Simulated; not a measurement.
**SrCaZnWO6: single points about a listed cell**

Aim: see how energy, forces, stress and gap of SrCaZnWO6 answer to further strains and shifts. Nothing is relaxed unless a step says so.

Program: an electronic-structure code. Level of theory: DFT PBEsol, scalar-relativistic, plane waves, PAW. These are calculated values, not measurements.

2 further runs of the same task are left out: 1 that didn't finish, 1 set aside as unsound or not needed.

### Step 1. The starting structure

Symmetry: F-43m, No. 216, cubic system. Conventional cell: a = 8.018 Å, b = 8.018 Å, c = 8.018 Å, α = 90.00°, β = 90.00°, γ = 90.00°. Sr (site symmetry -43m) is surrounded by 12 O at 2.84 Å. Around Ca (site symmetry -43m) lie 12 O at 2.84 Å. Zn (site symmetry -43m) is surrounded by 6 O at 2.07 Å. Around W (site symmetry -43m) lie 6 O at 1.94 Å. O (site symmetry 2mm) has 1 W at 1.94 Å and 1 Zn at 2.07 Å as nearest neighbours.

As a file:

```
Sr Ca Zn W O
1.0
     0.00000    4.00885    4.00885
     4.00885    0.00000    4.00885
     4.00885    4.00885    0.00000
Sr Ca Zn W O
1 1 1 1 6
Direct
  0.25000 0.25000 0.25000
  0.75000 0.75000 0.75000
  0.00000 0.00000 0.00000
  0.50000 0.50000 0.50000
  0.74201 0.25799 0.25799
  0.25799 0.74201 0.74201
  0.74201 0.74201 0.25799
  0.25799 0.25799 0.74201
  0.25799 0.74201 0.25799
  0.74201 0.25799 0.74201
```

The structure comes from the Materials Project (structure only).

### Step 2. A change within a subgroup

Against the listed cell: strain xx, yy, zz, yz, xz, xy = +1.7, +1.7, -1.3, -0.3, -0.3, +1.4 %; atoms moved by 0.06 Å root mean square, at most 0.11 Å.

Contents of input.yaml:

```yaml
crystal:
  lattice:
    - [0.0428545622, 4.0622837753, 3.9420183995]
    - [4.0622837753, 0.0428545622, 3.9420183995]
    - [4.1332002586, 4.1332002586, -0.028061921]
  atoms:
    - { symbol: Sr, position: [0.2569870801, 0.2569870801, 0.2296591806] }
    - { symbol: Ca, position: [0.7530750557, 0.7530750557, 0.7464318976] }
    - { symbol: Zn, position: [0.0053227515, 0.0053227515, -0.0226961856] }
    - { symbol: W, position: [0.4946181998, 0.4946181998, 0.5075075364] }
    - { symbol: O, position: [0.7407985439, 0.2590552975, 0.2584935712] }
    - { symbol: O, position: [0.2611974406, 0.7307507681, 0.7536748068] }
    - { symbol: O, position: [0.7408557702, 0.7408557702, 0.2693218469] }
    - { symbol: O, position: [0.2573390926, 0.2573390926, 0.7454389682] }
    - { symbol: O, position: [0.2590552975, 0.7407985439, 0.2584935712] }
    - { symbol: O, position: [0.7307507681, 0.2611974406, 0.7536748068] }
basis:
  ecutwfc: 420
kpoints:
  mp_grid: { grid: [6, 6, 6] }
hamiltonian:
  xc: pbesol
scf:
  occupations: { method: gaussian, width: 0.02 }
output:
  forces: true
  stress: true
  eigenvalues: true
```

On the command line:

```bash
$ dft run input.yaml --threads 2 --pin off --max-ram 3584MiB --backend cpu --events-out ev --progress --plain --runs-dir out
```

The program printed (excerpt; [...] marks lines left out):

```text
Warning: RAYON_NUM_THREADS=2 ignored (pool sized by the plan → 2); use --threads N
[...]
Pseudopotentials: kind: paw
Pseudopotential: Sr, paw, valence charge 10, recommended cutoff 420 eV (normal), Sr.paw
Pseudopotential: Ca, paw, valence charge 10, recommended cutoff 420 eV (normal), Ca.paw
Pseudopotential: Zn, paw, valence charge 12, recommended cutoff 420 eV (normal), Zn.paw
Pseudopotential: W, paw, valence charge 14, recommended cutoff 420 eV (normal), W.paw
Pseudopotential: O, paw, valence charge 6, recommended cutoff 420 eV (normal), O.paw
Functional definition: PBEsol
[...]
Crystal: 10 atoms, lattice volume = 131.441 Å³
Basis set: ecut = 420 eV, 2589 PW (Γ), exchange–correlation on 80×80×80 points (8 copies of the dense FFT grid, shifted against one another)
Bands: 51, of which v1, the nominal top of the filled ones, is band 41 counted from 1 (40 counted from 0)
Symmetry: 2 space group operations
Space group: Cm (ITA 8), of the structure as read, at distance tolerance 5.1e-5 Å
k-points: 68 of 216 (time reversal used)
[...]
SCF iter   1: F=—  HF=-22197.304206 eV  |F-HF|=—  |Δ(HF+E_count)|=         —  Δρ=1.62e-2  dr2=2.93e-1  ethr=1.77e-3  ⟨swp⟩=10.1  Hψ=17895  notcnv=0  defer=4
[...]
SCF iter   8: F=-22197.235215 eV  HF=-22197.235215 eV  |F-HF|=1.63e-8  |Δ(HF+E_count)|=   6.32e-9  Δρ=4.65e-6  dr2=2.49e-8  ethr=1.22e-10  ⟨swp⟩=6.9  Hψ=14328  notcnv=0
[...]
SCF converged after 8 iterations
Free energy (F): -22197.235215 eV
[...]
E sigma→0 (E₀):  -22197.235215 eV
Fermi energy:    9.713318 eV
[...]
--- Forces (eV/Å), atoms counted from 1 ---
  atom   1  Sr     0.04249983     0.04249983    -0.00995497
  atom   2  Ca    -0.16311661    -0.16311661    -0.09901206
  atom   3  Zn     0.41883711     0.41883711    -0.63472783
  atom   4  W     -0.67201336    -0.67201336     1.82302047
  atom   5  O      1.25972692     0.36869055    -0.07416228
  atom   6  O     -0.77545916    -0.45436175    -0.07756474
  atom   7  O      0.00364482     0.00364482    -0.71617325
  atom   8  O     -0.02844231    -0.02844231    -0.05974929
[...]
--- Stress (GPa, compression-positive) ---
      -12.627707      -2.988381       0.414190
       -2.988381     -12.627707       0.414190
        0.414190       0.414190      -7.942375
  P = ⅓ Tr σ = -11.0659 GPa (-110.659 kbar)
--- Band table (eV; the first three rows and the last of 68) ---
[...]
```

Run time: 11 s. Hardware: 2 threads of Intel Xeon 6975P-C (Granite Rapids), shared host; peak memory 0.69 GiB.

### Step 3. Changing settings: mixing.algorithm broyden, mixing.beta 0.05, mixing.ndim 4, lower_state_search standard

Changes to input.yaml since step 2:

```diff
@@ -24,5 +24,7 @@
   occupations: { method: gaussian, width: 0.02 }
+  mixing: { algorithm: broyden, beta: 0.05, ndim: 4 }
+  lower_state_search: standard
 output:
   forces: true
+  eigenvalues: true
   stress: true
-  eigenvalues: true
```

On the command line:

```bash
$ dft run input.yaml --threads 2 --pin off --max-ram 3584MiB --backend cpu --events-out ev --progress --plain --runs-dir out
```

The program printed (excerpt; [...] marks lines left out):

```text
Warning: RAYON_NUM_THREADS=2 ignored (pool sized by the plan → 2); use --threads N
[...]
[... 7 set-up lines as earlier in the session ...]
[...]
Crystal: 10 atoms, lattice volume = 131.441 Å³
Basis set: ecut = 420 eV, 2589 PW (Γ), exchange–correlation on 80×80×80 points (8 copies of the dense FFT grid, shifted against one another)
Bands: 51, of which v1, the nominal top of the filled ones, is band 41 counted from 1 (40 counted from 0)
[...]
Free energy (F): -22197.235215 eV
[...]
E sigma→0 (E₀):  -22197.235215 eV
Fermi energy:    9.713356 eV
[...]
--- Forces (eV/Å), atoms counted from 1 ---
  atom   1  Sr     0.04251874     0.04251874    -0.00996802
  atom   2  Ca    -0.16311356    -0.16311356    -0.09899774
  atom   3  Zn     0.41884907     0.41884907    -0.63477898
  atom   4  W     -0.67196569    -0.67196569     1.82288744
  atom   5  O      1.25965698     0.36868227    -0.07413747
  atom   6  O     -0.77542481    -0.45436366    -0.07754409
  atom   7  O      0.00363927     0.00363927    -0.71607759
  atom   8  O     -0.02844914    -0.02844914    -0.05971453
[...]
--- Stress (GPa, compression-positive) ---
      -12.627527      -2.988346       0.414196
       -2.988346     -12.627527       0.414196
        0.414197       0.414197      -7.942193
  P = ⅓ Tr σ = -11.0657 GPa (-110.657 kbar)
--- Band table (eV; the first three rows and the last of 68) ---
[...]
```

It took 21 s on 2 threads of Intel Xeon 6975P-C (Granite Rapids), shared host; peak memory 0.67 GiB.

```
    run     ending  energy change  pressure (GPa)  gap (eV)  force (eV/Å)  cycles  time
 step 2  converged              0           -11.1      2.55          2.06       8  11 s
variant  converged   0.0 meV/atom           -11.1      2.55          2.06      19  21 s
```

The changed input (mixing and search for lower states) leaves the energy the same to the digits printed. Cost: 19 SCF cycles against 8, 21 s against 11 s.

### Step 4. A distortion of lower symmetry

The change: strain xx, yy, zz, yz, xz, xy = +3.4, +3.4, +3.4, -1.0, -1.0, +1.0 %; atoms moved by 0.10 Å root mean square, at most 0.26 Å.

Contents of input.yaml:

```yaml
crystal:
  lattice:
    - [0.0, 4.1057396644, 4.1057396644]
    - [4.1057396644, 0.0, 4.1057396644]
    - [4.1859165816, 4.1859165816, -0.0801769172]
  atoms:
    - { symbol: Sr, position: [0.2312202051, 0.2312202051, 0.3063393846] }
    - { symbol: Ca, position: [0.7509588545, 0.7509588545, 0.7471234366] }
    - { symbol: Zn, position: [0.0005084006, 0.0005084006, -0.0015252019] }
    - { symbol: W, position: [0.5100243826, 0.5100243826, 0.4699268522] }
    - { symbol: O, position: [0.7475963337, 0.2574137254, 0.2473936072] }
    - { symbol: O, position: [0.2535414974, 0.7475987696, 0.7453182356] }
    - { symbol: O, position: [0.7475963337, 0.7475963337, 0.2473936072] }
    - { symbol: O, position: [0.2535414974, 0.2535414974, 0.7453182356] }
    - { symbol: O, position: [0.2574137254, 0.7475963337, 0.2473936072] }
    - { symbol: O, position: [0.7475987696, 0.2535414974, 0.7453182356] }
basis:
  ecutwfc: 420
kpoints:
  mp_grid: { grid: [6, 6, 6] }
hamiltonian:
  xc: pbesol
scf:
  occupations: { method: gaussian, width: 0.02 }
output:
  forces: true
  stress: true
  eigenvalues: true
```

On the command line:

```bash
$ dft run input.yaml --threads 2 --pin off --max-ram 3584MiB --backend cpu --events-out ev --progress --plain --runs-dir out
```

The program printed (excerpt; [...] marks lines left out):

```text
Warning: RAYON_NUM_THREADS=2 ignored (pool sized by the plan → 2); use --threads N
[...]
[... 7 set-up lines as earlier in the session ...]
[...]
Crystal: 10 atoms, lattice volume = 142.476 Å³
Basis set: ecut = 420 eV, 2771 PW (Γ), exchange–correlation on 80×80×80 points (8 copies of the dense FFT grid, shifted against one another)
Bands: 51, of which v1, the nominal top of the filled ones, is band 41 counted from 1 (40 counted from 0)
[...]
SCF iter   9: F=-22195.476124 eV  HF=-22195.476124 eV  |F-HF|=9.35e-8  |Δ(HF+E_count)|=   9.55e-9  Δρ=6.77e-6  dr2=3.95e-8  ethr=1.22e-10  ⟨swp⟩=8.2  Hψ=6408  notcnv=0
[...]
SCF converged after 9 iterations
Free energy (F): -22195.476124 eV
[...]
E sigma→0 (E₀):  -22195.476124 eV
Fermi energy:    8.560972 eV
[...]
--- Forces (eV/Å), atoms counted from 1 ---
  atom   1  Sr    -0.14533360    -0.14533360     0.14533360
  atom   2  Ca     0.09990274     0.09990274    -0.09990274
  atom   3  Zn    -0.36382340    -0.36382340     0.36382340
  atom   4  W      1.27419950     1.27419950    -1.27419950
  atom   5  O      2.50357081     0.10893894    -0.10893894
  atom   6  O     -2.59515746    -0.49563437     0.49563437
  atom   7  O      0.10893894     0.10893894    -2.50357081
  atom   8  O     -0.49563437    -0.49563437     2.59515746
[...]
--- Stress (GPa, compression-positive) ---
      -21.177169      -1.593678       1.593678
       -1.593678     -21.177169       1.593678
        1.593678       1.593678     -21.177169
  P = ⅓ Tr σ = -21.1772 GPa (-211.772 kbar)
--- Band table (eV; the first three rows and the last of 32) ---
[...]
```

It took 6.1 s on 2 threads of Intel Xeon 6975P-C (Granite Rapids), shared host; peak memory 0.56 GiB.

(Continued in part 2 of 2.)
